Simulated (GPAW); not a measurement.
The system is GaGe3.

```xyz
8
Lattice="5.9850 0.0000 0.0000 -2.9925 5.1832 0.0000 0.0000 0.0000 5.0350" Properties=species:S:1:pos:R:3 pbc="T T T"
Ge    0.0000    1.6955    1.2587
Ge   -1.5241    4.3354    1.2587
Ge    1.5241    4.3354    1.2587
Ge    2.9925    3.4877    3.7762
Ge    4.5167    0.8478    3.7762
Ge    1.4684    0.8478    3.7762
Ga    0.0000    3.4555    3.7762
Ga    2.9925    1.7277    1.2587
```

The cell comes from a database or a generator and needn't be the stable form of this composition.

| Property | Result |
| --- | --- |
| Program | GPAW 26.7.0 |
| Task | relaxation of cell and atoms |
| Functional | PBEsol |
| Dispersion | D3(BJ) |
| Potentials or basis | PAW data sets generated in the run's folder for this functional |
| Cutoff | 600 eV |
| Basis | pw |
| k mesh | 4 × 4 × 4 |
| Occupations | fermi-dirac, width 0.05 eV |
| Spin | no spin polarisation |

At the start: pressure -7.0 GPa; volume 19.52 Å³/atom.

Q: Where does the relaxation end?

A: Over 9 steps the energy falls by 55.8 meV/atom and the volume is 17.34 Å³/atom (-11.2 %); space group P6_3/mmc (No. 194, to 0.05 Å).

The path:
```tsv
step	energy change (eV)	largest force (eV/Å)	pressure (GPa)	volume (Å³)
1	0.0000	0.1224	-7.01	156.19
2	-0.0321	0.1212	-6.81	155.48
3	-0.3885	0.0440	-3.06	144.66
4	-0.4385	0.0948	0.84	137.42
5	-0.4457	0.0476	-0.19	139.11
6	-0.4458	0.0446	-0.12	139.00
7	-0.4463	0.0137	0.08	138.64
8	-0.4464	0.0006	0.06	138.67
9	-0.4464	0.0036	0.02	138.74
```

Final structure:
```
CELL_PARAMETERS angstrom
5.74149 0.00000 0.00000
-2.87075 4.97228 0.00000
0.00000 0.00000 4.85981
ATOMIC_POSITIONS crystal
Ge 0.16721 0.33443 0.25000
Ge 0.16721 0.83279 0.25000
Ge 0.66557 0.83279 0.25000
Ge 0.83279 0.66557 0.75000
Ge 0.83279 0.16721 0.75000
Ge 0.33443 0.16721 0.75000
Ga 0.33333 0.66667 0.75000
Ga 0.66667 0.33333 0.25000
```

Caveat: the real-space grid changes only in steps as the cell moves; pairwise dispersion overbinds metals, which lowers pressure and volume.

The PBEsol+D3(BJ) cell relaxation behind this (8 atoms in its input) took 4.6 min of wall time on one thread of Arm Neoverse V2. The host was shared with other jobs, which can slow a run.
